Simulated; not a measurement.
**Zn2SnN: a trial structure relaxed**

The task: take a trial cell of Zn2SnN to zero force and stress.

Computed with an electronic-structure code (DFT PBE, scalar-relativistic, plane waves, PAW, unless a step's input says otherwise).

## (1) Starting point

It takes space group P4/mmm (No. 123, tetragonal). The conventional cell has a = 4.043 Å, b = 4.043 Å, c = 3.562 Å, α = 90.00°, β = 90.00°, γ = 90.00°. Zn (site symmetry mmm) is surrounded by 2 Sn at 2.02 Å and 4 N at 2.69 Å. Sn (site symmetry 4/mmm) is surrounded by 4 Zn at 2.02 Å. N (site symmetry 4/mmm) has 8 Zn at 2.69 Å as nearest neighbours.

Structure file:

```cif
data_structure
_symmetry_space_group_name_H-M 'P 1'
_symmetry_Int_Tables_number 1
_cell_length_a 4.0434
_cell_length_b 4.0434
_cell_length_c 3.5618
_cell_angle_alpha 90.000
_cell_angle_beta 90.000
_cell_angle_gamma 90.000
_cell_volume 58.23
loop_
_atom_site_label
_atom_site_type_symbol
_atom_site_fract_x
_atom_site_fract_y
_atom_site_fract_z
_atom_site_occupancy
Zn1 Zn 0.50000 0.00000 0.00000 1
Zn2 Zn 0.00000 0.50000 0.00000 1
Sn1 Sn 0.00000 0.00000 0.00000 1
N1 N 0.50000 0.50000 0.50000 1
```

The cell is invented: species swapped into a database cell of SrCuO2 (P4/mmm, No. 123), with N on the Sr sites, Sn on the Cu sites and Zn on the O sites. Lengths come from tabulated atomic sizes and are only a guess.

## (2) A first look at the guess

input.yaml reads:

```yaml
crystal:
  lattice:
    - [4.04340291, 0.0, 0.0]
    - [0.0, 4.04340291, 0.0]
    - [0.0, 0.0, 3.56184039]
  atoms:
    - { symbol: Zn, position: [0.5, 0.0, 0.0] }
    - { symbol: Zn, position: [0.0, 0.5, 0.0] }
    - { symbol: Sn, position: [0.0, 0.0, 0.0] }
    - { symbol: "N", position: [0.5, 0.5, 0.5] }
basis:
  ecutwfc: 420
kpoints:
  mp_grid: { grid: [4, 4, 6] }
hamiltonian:
  xc: pbe
scf:
  occupations: { method: gaussian, width: 0.1 }
  lower_state_search: "off"
output:
  forces: true
  stress: true
  eigenvalues: true
```

Started as:

```sh
dft run input.yaml --threads 1 --pin off --max-ram 2560MiB --backend cpu --events-out ev --progress --plain --runs-dir out
```

Log (excerpt; [...] marks lines left out):

```text
Warning: RAYON_NUM_THREADS=1 ignored (pool sized by the plan → 1); use --threads N
[...]
Pseudopotentials: kind: paw
Pseudopotential: Zn, paw, valence charge 12, recommended cutoff 420 eV (normal), Zn.paw
Pseudopotential: Sn, paw, valence charge 14, recommended cutoff 420 eV (normal), Sn.paw
Pseudopotential: N, paw, valence charge 5, recommended cutoff 420 eV (normal), N.paw
Functional definition: PBE
[...]
Crystal: 4 atoms, lattice volume = 58.233 Å³
Basis set: ecut = 420 eV, 1147 PW (Γ), exchange–correlation on 60×60×48 points (8 copies of the dense FFT grid, shifted against one another)
Bands: 26, of which v1, the nominal top of the filled ones, is band 22 counted from 1 (21 counted from 0)
Symmetry: 16 space group operations
[...]
SCF converged after 8 iterations
Free energy (F): -13033.045032 eV
[...]
E sigma→0 (E₀):  -13033.039582 eV
Entropy (-TS):   -0.010901 eV (-2.725 meV/atom)
Fermi energy:    11.530162 eV
[...]
--- Forces (eV/Å), atoms counted from 1 ---
  atom   1  Zn     0.00000000    -0.00000000     0.00000000
  atom   2  Zn     0.00000000    -0.00000000     0.00000000
  atom   3  Sn    -0.00000000    -0.00000000     0.00000000
  atom   4  N      0.00000000    -0.00000000     0.00000000
[...]
--- Stress (GPa, compression-positive) ---
      113.900685       0.000000       0.000000
        0.000000     113.900685       0.000000
        0.000000       0.000000      -3.995572
  P = ⅓ Tr σ = 74.6019 GPa (746.019 kbar)
--- Band table (eV; the first three rows and the last of 24) ---
[... band rows left out ...]
[...]
```

Run time: 2.7 s. Hardware: 1 thread of Arm Neoverse V2, shared host; peak memory 0.34 GiB.

From the probe: pressure 74.6 GPa, largest force 0.00 eV/Å, gap on this mesh none (metal). A cheap, loose relaxation comes first.

## (3) A loose first relaxation

Changes to input.yaml since step 2:

```diff
@@ -23 +23,6 @@
   eigenvalues: true
+relax:
+  adjacent_minimum: "off"
+  f_tol: 0.04
+  max_steps: 70
+  cell: { stress_tol: 0.4 }
```

Started as:

```sh
dft run input.yaml --threads 1 --pin off --max-ram 2560MiB --backend cpu --events-out ev --progress --plain --runs-dir out
```

Log:

```text
Warning: RAYON_NUM_THREADS=1 ignored (pool sized by the plan → 1); use --threads N
Engine: dft, aarch64-unknown-linux-gnu
Pseudopotentials: kind: paw
Pseudopotential: Zn, paw, valence charge 12, recommended cutoff 420 eV (normal), Zn.paw
Pseudopotential: Sn, paw, valence charge 14, recommended cutoff 420 eV (normal), Sn.paw
Pseudopotential: N, paw, valence charge 5, recommended cutoff 420 eV (normal), N.paw
Functional definition: PBE
  parameter kappa = 0.804
  parameter beta = 0.06672455060314922
  exchange = pbe_x(kappa = kappa, mu = beta*pi^2/3)
  correlation = pbe_c(beta = beta)
Crystal: 4 atoms, lattice volume = 58.233 Å³
Basis set: ecut = 420 eV, 1147 PW (Γ), exchange–correlation on 60×60×48 points (8 copies of the dense FFT grid, shifted against one another)
Bands: 26, of which v1, the nominal top of the filled ones, is band 22 counted from 1 (21 counted from 0)
Symmetry: 16 space group operations
Space group: P4/mmm (ITA 123), of the structure as read, at distance tolerance 3.9e-5 Å
k-points: 24 of 96
Non-local potential: Zn, projectors of the file, l = 0: 2, l = 1: 2, l = 2: 3, l = 3: 1
Non-local potential: Sn, projectors of the file, l = 0: 2, l = 1: 2, l = 2: 2, l = 3: 2
Non-local potential: N, projectors of the file, l = 0: 2, l = 1: 2, l = 2: 1
PAW form: soft (Blöchl's): semilocal exchange-correlation on the pseudo side does not see the compensation charge
PAW one-centre angular grid: Zn, 590 points (default); XC on 64 Gauss nodes
PAW one-centre angular grid: Sn, 590 points (default); XC on 64 Gauss nodes
PAW one-centre angular grid: N, 110 points (default); XC on 64 Gauss nodes
Initial density: superposition of atomic densities (neutral atoms: chi_scale 0, normalization atom), corrected by the library's trained network
Initial wavefunctions: pseudopotential atomic-orbital guess
Functional: x = pbe(κ = 0.804, μ = 0.2195149727645171), c = pbe(β = 0.06672455060314922)
SCF iter   1: F=—  HF=-13033.048739 eV  |F-HF|=—  |Δ(HF+E_count)|=         —  Δρ=4.75e-3  dr2=1.37e-2  ethr=1.77e-3  ⟨swp⟩=6.3  Hψ=3052  notcnv=0
preconditioner: auto → Kerker (q_TF=auto, 2.594 Å⁻¹)  [metal: Δε(μ)=0.094 eV  Ē_g=14.509 eV  σ=0.100 eV  W_gap=0.49  n_scr=18 (ndim 8)  ℏωp=31.9 eV  f_vac=0.000  D(μ)=2.25/eV (n_scr^D=18)]
SCF iter   2: F=—  HF=-13033.047169 eV  |F-HF|=—  |Δ(HF+E_count)|=   1.57e-3  Δρ=2.82e-3  dr2=6.77e-3  ethr=3.18e-5  ⟨swp⟩=2.6  Hψ=1314  notcnv=0
SCF iter   3: F=—  HF=-13033.045953 eV  |F-HF|=—  |Δ(HF+E_count)|=   1.22e-3  Δρ=1.69e-3  dr2=2.33e-3  ethr=1.57e-5  ⟨swp⟩=2.0  Hψ=879  notcnv=0
SCF iter   4: F=—  HF=-13033.045158 eV  |F-HF|=—  |Δ(HF+E_count)|=   7.95e-4  Δρ=4.95e-4  dr2=9.19e-5  ethr=5.42e-6  ⟨swp⟩=2.0  Hψ=970  notcnv=0
SCF iter   5: F=—  HF=-13033.045029 eV  |F-HF|=—  |Δ(HF+E_count)|=   1.29e-4  Δρ=1.67e-4  dr2=2.04e-5  ethr=2.14e-7  ⟨swp⟩=2.5  Hψ=1152  notcnv=0
SCF iter   6: F=—  HF=-13033.045032 eV  |F-HF|=—  |Δ(HF+E_count)|=   3.05e-6  Δρ=5.50e-5  dr2=1.63e-6  ethr=4.74e-8  ⟨swp⟩=2.1  Hψ=977  notcnv=0
SCF iter   7: F=—  HF=-13033.045032 eV  |F-HF|=—  |Δ(HF+E_count)|=   2.77e-7  Δρ=1.55e-5  dr2=2.21e-7  ethr=3.79e-9  ⟨swp⟩=2.0  Hψ=1084  notcnv=0
SCF iter   8: F=-13033.045032 eV  HF=-13033.045032 eV  |F-HF|=8.99e-9  |Δ(HF+E_count)|=   3.34e-8  Δρ=7.00e-6  dr2=3.65e-8  ethr=2.33e-10  ⟨swp⟩=5.8  Hψ=2690  notcnv=0
SCF 1 converged in 8 iterations: F = -13033.045032 eV  dr2 = 3.65e-8
relax step   1: F+E_penalty+E_count = -13033.04503214 eV  Δ(F+E_penalty+E_count) = +0.000e0 eV  max|allowed force component| = 2.258e-29 eV/Å  Δτ_max = 0.0000 Å  P = +74.602 GPa  Ω = 58.233 Å³  (8 SCF iters, dr2 threshold 1.00e-7 eV, accepted)
Crystal: 4 atoms, lattice volume = 63.867 Å³
Basis set: ecut = 420 eV, 1235 PW (Γ), exchange–correlation on 60×60×48 points (8 copies of the dense FFT grid, shifted against one another)
Initial density: handed on by an earlier stage of this run
Initial wavefunctions: those handed on with the density
iter 1 solved again at ethr=7.42e-5 eV; its pass at ethr=3.10e-3 eV (dr2=3.19e-2 eV) is discarded
SCF iter   1: F=—  HF=-13036.258750 eV  |F-HF|=—  |Δ(HF+E_count)|=         —  Δρ=7.30e-3  dr2=3.23e-2  ethr=7.42e-5  ⟨swp⟩=1.8  Hψ=4010  notcnv=0
preconditioner: auto → Kerker (q_TF=auto, 2.554 Å⁻¹)  [metal: Δε(μ)=0.012 eV  Ē_g=13.810 eV  σ=0.100 eV  W_gap=0.07  n_scr=18 (ndim 8)  ℏωp=30.5 eV  f_vac=0.000  D(μ)=4.65/eV (n_scr^D=48)]
SCF iter   2: F=—  HF=-13036.253820 eV  |F-HF|=—  |Δ(HF+E_count)|=   4.93e-3  Δρ=4.25e-3  dr2=1.26e-2  ethr=7.42e-5  ⟨swp⟩=1.0  Hψ=624  notcnv=0
SCF iter   3: F=—  HF=-13036.251314 eV  |F-HF|=—  |Δ(HF+E_count)|=   2.51e-3  Δρ=1.06e-3  dr2=7.02e-4  ethr=2.94e-5  ⟨swp⟩=2.6  Hψ=1104  notcnv=0
SCF iter   4: F=—  HF=-13036.251431 eV  |F-HF|=—  |Δ(HF+E_count)|=   1.17e-4  Δρ=8.92e-4  dr2=2.41e-4  ethr=1.63e-6  ⟨swp⟩=2.0  Hψ=991  notcnv=0
SCF iter   5: F=—  HF=-13036.251230 eV  |F-HF|=—  |Δ(HF+E_count)|=   2.01e-4  Δρ=1.75e-4  dr2=2.21e-5  ethr=5.60e-7  ⟨swp⟩=2.1  Hψ=1021  notcnv=0
SCF iter   6: F=—  HF=-13036.251202 eV  |F-HF|=—  |Δ(HF+E_count)|=   2.84e-5  Δρ=7.34e-5  dr2=3.56e-6  ethr=5.15e-8  ⟨swp⟩=2.2  Hψ=1045  notcnv=0
SCF iter   7: F=-13036.251203 eV  HF=-13036.251203 eV  |F-HF|=3.63e-8  |Δ(HF+E_count)|=   1.07e-6  Δρ=2.05e-5  dr2=3.16e-7  ethr=9.30e-10  ⟨swp⟩=4.4  Hψ=3113  notcnv=0
SCF 2 converged in 7 iterations: F = -13036.251203 eV  dr2 = 3.16e-7
relax step   2: F+E_penalty+E_count = -13036.25120305 eV  Δ(F+E_penalty+E_count) = -3.206e0 eV  max|allowed force component| = 4.388e-30 eV/Å  Δτ_max = 0.0000 Å  P = +42.882 GPa  Ω = 63.867 Å³  energy of the carried Pulay correction = -1.451e-2 eV  (7 SCF iters, dr2 threshold 4.00e-7 eV, accepted)
Crystal: 4 atoms, lattice volume = 68.862 Å³
Basis set: ecut = 420 eV, 1363 PW (Γ), exchange–correlation on 60×60×48 points (8 copies of the dense FFT grid, shifted against one another)
iter 1 solved again at ethr=1.03e-4 eV; its pass at ethr=3.10e-3 eV (dr2=4.41e-2 eV) is discarded
SCF iter   1: F=—  HF=-13038.253952 eV  |F-HF|=—  |Δ(HF+E_count)|=         —  Δρ=7.65e-3  dr2=4.46e-2  ethr=1.03e-4  ⟨swp⟩=1.5  Hψ=4196  notcnv=0
preconditioner: auto → Kerker (q_TF=auto, 2.522 Å⁻¹)  [metal: Δε(μ)=0.018 eV  Ē_g=13.332 eV  σ=0.100 eV  W_gap=0.10  n_scr=18 (ndim 8)  ℏωp=29.3 eV  f_vac=0.000  D(μ)=5.30/eV (n_scr^D=64)]
SCF iter   2: F=—  HF=-13038.248395 eV  |F-HF|=—  |Δ(HF+E_count)|=   5.56e-3  Δρ=3.76e-3  dr2=1.23e-2  ethr=1.03e-4  ⟨swp⟩=1.0  Hψ=624  notcnv=0
SCF iter   3: F=—  HF=-13038.246722 eV  |F-HF|=—  |Δ(HF+E_count)|=   1.67e-3  Δρ=1.75e-3  dr2=1.45e-3  ethr=2.86e-5  ⟨swp⟩=2.0  Hψ=938  notcnv=0
SCF iter   4: F=—  HF=-13038.245935 eV  |F-HF|=—  |Δ(HF+E_count)|=   7.87e-4  Δρ=9.67e-4  dr2=6.33e-4  ethr=3.37e-6  ⟨swp⟩=3.2  Hψ=1432  notcnv=0
SCF iter   5: F=—  HF=-13038.245916 eV  |F-HF|=—  |Δ(HF+E_count)|=   1.88e-5  Δρ=2.80e-4  dr2=7.66e-5  ethr=1.47e-6  ⟨swp⟩=2.2  Hψ=996  notcnv=0
SCF iter   6: F=—  HF=-13038.245947 eV  |F-HF|=—  |Δ(HF+E_count)|=   3.17e-5  Δρ=7.98e-5  dr2=4.96e-6  ethr=1.78e-7  ⟨swp⟩=2.1  Hψ=975  notcnv=0
SCF iter   7: F=—  HF=-13038.245950 eV  |F-HF|=—  |Δ(HF+E_count)|=   3.04e-6  Δρ=2.78e-5  dr2=5.81e-7  ethr=1.15e-8  ⟨swp⟩=2.2  Hψ=1037  notcnv=0
SCF iter   8: F=-13038.245951 eV  HF=-13038.245951 eV  |F-HF|=1.54e-8  |Δ(HF+E_count)|=   2.05e-7  Δρ=9.60e-6  dr2=6.23e-8  ethr=9.30e-10  ⟨swp⟩=6.0  Hψ=2978  notcnv=0
SCF 3 converged in 8 iterations: F = -13038.245951 eV  dr2 = 6.23e-8
relax step   3: F+E_penalty+E_count = -13038.24595067 eV  Δ(F+E_penalty+E_count) = -1.995e0 eV  max|allowed force component| = 4.733e-30 eV/Å  Δτ_max = 0.0000 Å  P = +23.046 GPa  Ω = 68.862 Å³  energy of the carried Pulay correction = -2.668e-2 eV  (8 SCF iters, dr2 threshold 4.00e-7 eV, accepted)
[... from here on, the SCF cycles and remarks between the steps are left out ...]
relax step   4: F+E_penalty+E_count = -13039.47080433 eV  Δ(F+E_penalty+E_count) = -1.225e0 eV  max|allowed force component| = 4.240e-30 eV/Å  Δτ_max = 0.0000 Å  P = +10.316 GPa  Ω = 72.205 Å³  energy of the carried Pulay correction = -3.507e-2 eV  (8 SCF iters, dr2 threshold 4.00e-7 eV, accepted)
relax step   5: F+E_penalty+E_count = -13039.97485169 eV  Δ(F+E_penalty+E_count) = -5.040e-1 eV  max|allowed force component| = 4.635e-30 eV/Å  Δτ_max = 0.0000 Å  P = +3.830 GPa  Ω = 72.875 Å³  energy of the carried Pulay correction = -3.771e-2 eV  (8 SCF iters, dr2 threshold 4.00e-7 eV, accepted)
relax step   6: F+E_penalty+E_count = -13040.11092711 eV  Δ(F+E_penalty+E_count) = -1.361e-1 eV  max|allowed force component| = 1.558e-29 eV/Å  Δτ_max = 0.0000 Å  P = +1.702 GPa  Ω = 71.468 Å³  energy of the carried Pulay correction = -3.587e-2 eV  (8 SCF iters, dr2 threshold 4.00e-7 eV, accepted)
relax step   7: F+E_penalty+E_count = -13040.11656780 eV  Δ(F+E_penalty+E_count) = -5.641e-3 eV  max|allowed force component| = 1.183e-29 eV/Å  Δτ_max = 0.0000 Å  P = -0.883 GPa  Ω = 72.822 Å³  energy of the carried Pulay correction = -3.887e-2 eV  (6 SCF iters, dr2 threshold 4.00e-7 eV, accepted)
relax step   8: F+E_penalty+E_count = -13040.12125461 eV  Δ(F+E_penalty+E_count) = -4.687e-3 eV  max|allowed force component| = 1.292e-29 eV/Å  Δτ_max = 0.0000 Å  P = -0.094 GPa  Ω = 71.933 Å³  energy of the carried Pulay correction = -3.715e-2 eV  (6 SCF iters, dr2 threshold 4.00e-7 eV, accepted)
relax step   9: F+E_penalty+E_count = -13040.43290893 eV  Δ(F+E_penalty+E_count) = -3.117e-1 eV  max|allowed force component| = 1.326e-29 eV/Å  Δτ_max = 0.0000 Å  P = +4.657 GPa  Ω = 71.933 Å³  stress off target by 6.99e0 GPa  SCF on the basis re-selected at this cell (its energy is not comparable with the rows above)  (9 SCF iters)
relax step  10: F+E_penalty+E_count = -13040.53010746 eV  Δ(F+E_penalty+E_count) = -9.720e-2 eV  max|allowed force component| = 5.522e-30 eV/Å  Δτ_max = 0.0000 Å  P = +2.221 GPa  Ω = 73.423 Å³  energy of the carried Pulay correction = -1.998e-3 eV  (7 SCF iters, dr2 threshold 4.00e-7 eV, accepted)
relax step  11: F+E_penalty+E_count = -13040.53285254 eV  Δ(F+E_penalty+E_count) = -2.745e-3 eV  max|allowed force component| = 1.459e-29 eV/Å  Δτ_max = 0.0000 Å  P = -1.869 GPa  Ω = 78.031 Å³  energy of the carried Pulay correction = -9.740e-3 eV  (8 SCF iters, dr2 threshold 4.00e-7 eV, accepted)
relax step  12: F+E_penalty+E_count = -13040.55624491 eV  Δ(F+E_penalty+E_count) = -2.339e-2 eV  max|allowed force component| = 1.563e-29 eV/Å  Δτ_max = 0.0000 Å  P = -0.129 GPa  Ω = 75.766 Å³  energy of the carried Pulay correction = -5.587e-3 eV  (7 SCF iters, dr2 threshold 4.00e-7 eV, accepted)
iter 1 solved again at ethr=1.59e-6 eV; its pass at ethr=3.10e-3 eV (dr2=6.82e-4 eV) is discarded
SCF iter   1: F=—  HF=-13040.562071 eV  |F-HF|=—  |Δ(HF+E_count)|=         —  Δρ=7.69e-4  dr2=6.40e-5  ethr=1.59e-6  ⟨swp⟩=2.5  Hψ=4334  notcnv=0
preconditioner: auto → Kerker (q_TF=auto, 2.483 Å⁻¹)  [metal: Δε(μ)=0.009 eV  Ē_g=12.263 eV  σ=0.100 eV  W_gap=0.05  n_scr=14 (ndim 8)  ℏωp=28.0 eV  f_vac=0.000  D(μ)=5.49/eV (n_scr^D=66)]
SCF iter   2: F=—  HF=-13040.564012 eV  |F-HF|=—  |Δ(HF+E_count)|=   1.94e-3  Δρ=3.89e-4  dr2=9.78e-6  ethr=1.49e-7  ⟨swp⟩=2.1  Hψ=893  notcnv=0
SCF iter   3: F=—  HF=-13040.564657 eV  |F-HF|=—  |Δ(HF+E_count)|=   6.45e-4  Δρ=7.87e-5  dr2=7.11e-7  ethr=2.27e-8  ⟨swp⟩=2.0  Hψ=1021  notcnv=0
SCF iter   4: F=—  HF=-13040.564673 eV  |F-HF|=—  |Δ(HF+E_count)|=   1.59e-5  Δρ=2.98e-5  dr2=2.06e-7  ethr=1.65e-9  ⟨swp⟩=2.0  Hψ=995  notcnv=0
SCF iter   5: F=—  HF=-13040.564676 eV  |F-HF|=—  |Δ(HF+E_count)|=   2.63e-6  Δρ=5.14e-6  dr2=1.52e-8  ethr=4.78e-10  ⟨swp⟩=2.0  Hψ=1011  notcnv=0
SCF iter   6: F=-13040.564676 eV  HF=-13040.564676 eV  |F-HF|=3.38e-9  |Δ(HF+E_count)|=   3.30e-8  Δρ=1.42e-6  dr2=1.06e-9  ethr=5.95e-12  ⟨swp⟩=5.0  Hψ=2468  notcnv=0
SCF 13 converged in 6 iterations: F = -13040.564676 eV  dr2 = 1.06e-9
relax step  13: F+E_penalty+E_count = -13040.56467573 eV  Δ(F+E_penalty+E_count) = -8.431e-3 eV  max|allowed force component| = 5.177e-30 eV/Å  Δτ_max = 0.0000 Å  P = -0.100 GPa  Ω = 75.766 Å³  stress off target by 2.87e-1 GPa  SCF on the basis re-selected at this cell (its energy is not comparable with the rows above)  (6 SCF iters)
basis re-selected at this cell: Δ(F+E_penalty+E_count) = -8.431e-3 eV, ΔP = +0.030 GPa vs the last step (what re-selecting the basis moved, of the pressure what is left beyond the Pulay correction that the steps carried, after the strain that the cell walked since its last selection, with what the two solves' SCF thresholds leave and, on support functions, any second-order correction that the steps lacked; it is no measure of the basis error at this ecutwfc). This SCF's stress stands 2.87e-1 GPa from its target on what of the cell is left free (relax.cell.stress_tol is 4.00e-1 GPa) and its largest allowed force component is 5.18e-30 eV/Å (relax.f_tol is 4.00e-2 eV/Å): within both
SCF converged after 6 iterations
Free energy (F): -13040.564676 eV
Harris-Foulkes:  -13040.564676 eV  (|F-HF|=3.38e-9)
Internal energy: -13040.537165 eV  (E = F + TS)
E sigma→0 (E₀):  -13040.550920 eV
Entropy (-TS):   -0.027511 eV (-6.878 meV/atom)
Fermi energy:    7.709959 eV
--- Per-component energies (eV) ---
  E_band       = -73.106850
  E_kinetic    = 566.124270
  E_local      = -4640.868610  (includes V_loc(G=0)·N_el)
  E_nonlocal   = 1240.670557
  E_hartree    = 2097.044493
  E_xc         = -712.106087
  E_vxc        = -269.541340  (∫ρ·V_xc dr)
  E_paw        = -7915.907064  (= ΣΔE_a)
  E_vpaw       = -1163.580319  (= ΣTr[D̂ρ^β])
  E_aug_tail   = -0.000661  (compensation charges beyond the density's cutoff)
  E_ewald      = -3675.494063
  E_smearing   = -0.027511  (= −TS)
  E_closure    = 0.000000  (closes the sum)
  Σ components = -13040.564676   (vs F -13040.564676, Δ=0.00e0)
--- Forces (eV/Å), atoms counted from 1 ---
  atom   1  Zn    -0.00000000    -0.00000000     0.00000000
  atom   2  Zn     0.00000000     0.00000000     0.00000000
  atom   3  Sn     0.00000000     0.00000000     0.00000000
  atom   4  N     -0.00000000    -0.00000000     0.00000000
  max |Σ_I F_I| component: 7.89e-30 eV/Å
--- Stress (GPa, compression-positive) ---
       -0.005576       0.000000       0.000000
        0.000000      -0.005576       0.000000
        0.000000       0.000000      -0.287430
  P = ⅓ Tr σ = -0.0995 GPa (-0.995 kbar)
--- Band table (eV; the first three rows and the last of 24) ---
  k-point 0: bands = ["-13.9390", "-13.6086", "-13.5001", "-13.4285", "-13.4285", "-4.7875", "-2.2640", "0.6693", "0.6797", "0.9029", "1.0491", "1.1227", "1.1227", "1.1341", "1.2801", "1.2801", "1.4682", "4.3309", "4.3309", "5.1909", "7.1219", "7.1219", "7.4803", "8.7617", "14.4351", "14.7237"]
  k-point 1: bands = ["-13.7920", "-13.6009", "-13.4934", "-13.4863", "-13.4863", "-4.5573", "-1.8527", "0.8296", "0.8378", "0.9221", "1.0228", "1.0228", "1.0777", "1.1411", "1.1928", "1.1928", "1.4774", "4.8746", "4.8746", "5.6198", "7.2818", "7.4180", "7.4180", "8.5323", "12.1928", "14.7787"]
  k-point 2: bands = ["-13.5997", "-13.5997", "-13.5855", "-13.4943", "-13.4802", "-4.0433", "-0.7598", "0.8538", "0.8538", "0.9603", "1.0032", "1.0393", "1.0393", "1.1322", "1.1552", "1.2412", "1.7311", "5.9509", "6.2244", "6.2244", "7.0387", "7.7374", "7.9700", "7.9700", "9.5088", "13.3229"]
  k-point 23: bands = ["-13.6545", "-13.6545", "-13.5576", "-13.4717", "-13.3348", "-3.7514", "0.5500", "0.7061", "0.7061", "0.8422", "1.0366", "1.0517", "1.0517", "1.0579", "1.3279", "1.3279", "2.6045", "5.1887", "5.2926", "6.2421", "6.2421", "6.2934", "6.2934", "10.2687", "10.2687", "13.6455"]
--- Relaxed structure (11 steps of the walk, 11 accepted, 2 SCFs on fresh bases) ---
  F+E_penalty+E_count = -13040.56467573 eV   max|allowed force component| = 5.177e-30 eV/Å   (the final SCF, on the basis selected at the relaxed cell)
  cell:  # Å, volume = 75.7662 Å³
    - [5.150802281806418, -1.6072668753087676e-33, 0.0]
    - [-8.036334376543838e-34, 5.150802281806418, 0.0]
    - [0.0, 0.0, 2.855786746423946]
  atoms:
    - { symbol: Zn, position: [0.5, -4.804132702011463e-37, 0.0] }
    - { symbol: Zn, position: [-1.8478104359445252e-35, 0.5, 0.0] }
    - { symbol: Sn, position: [3.7508574959968937e-35, 2.9762365226529376e-36, 0.0] }
    - { symbol: N, position: [0.5, 0.5, 0.5] }
```

Run time: 44 s. Hardware: 1 thread of Arm Neoverse V2, shared host; peak memory 0.37 GiB.

Step by step:

| step | energy from step 1 (eV/cell) | largest force component (eV/Å) | pressure (GPa) | volume (Å³) |
| --- | --- | --- | --- | --- |
| 1 | 0.0000 | 0.0000 | 74.60 | 58.23 |
| 2 | -3.2062 | 0.0000 | 42.88 | 63.87 |
| 3 | -5.2009 | 0.0000 | 23.05 | 68.86 |
| 4 | -6.4258 | 0.0000 | 10.32 | 72.21 |
| 5 | -6.9298 | 0.0000 | 3.83 | 72.88 |
| 6 | -7.0659 | 0.0000 | 1.70 | 71.47 |
| 7 | -7.0715 | 0.0000 | -0.88 | 72.82 |
| 8 | -7.0762 | 0.0000 | -0.09 | 71.93 |
| 9 | -7.3879 | 0.0000 | 4.66 | 71.93 |
| 10 | -7.4851 | 0.0000 | 2.22 | 73.42 |
| 11 | -7.4878 | 0.0000 | -1.87 | 78.03 |
| 12 | -7.5112 | 0.0000 | -0.13 | 75.77 |
| 13 | -7.5196 | 0.0000 | -0.10 | 75.77 |

Step 1 is the start. Steps 9, 13 each repeat the geometry before them on a plane-wave basis chosen anew, so the energy can jump there without any move.

|  | before | after | change |
| --- | --- | --- | --- |
| a (Å) | 4.043 | 5.151 | +27.4 % |
| b (Å) | 4.043 | 5.151 | +27.4 % |
| c (Å) | 3.562 | 2.856 | -19.8 % |
| volume (Å³/atom) | 14.56 | 18.94 | +30.1 % |
| shortest distance (Å) | 2.022 | 2.575 | +27.4 % |
| space group (0.01 Å) | P4/mmm | P4/mmm | same |

The run keeps the 16 symmetry operations of the start, so it could not have lowered the symmetry.

(Continued in part 2 of 2.)
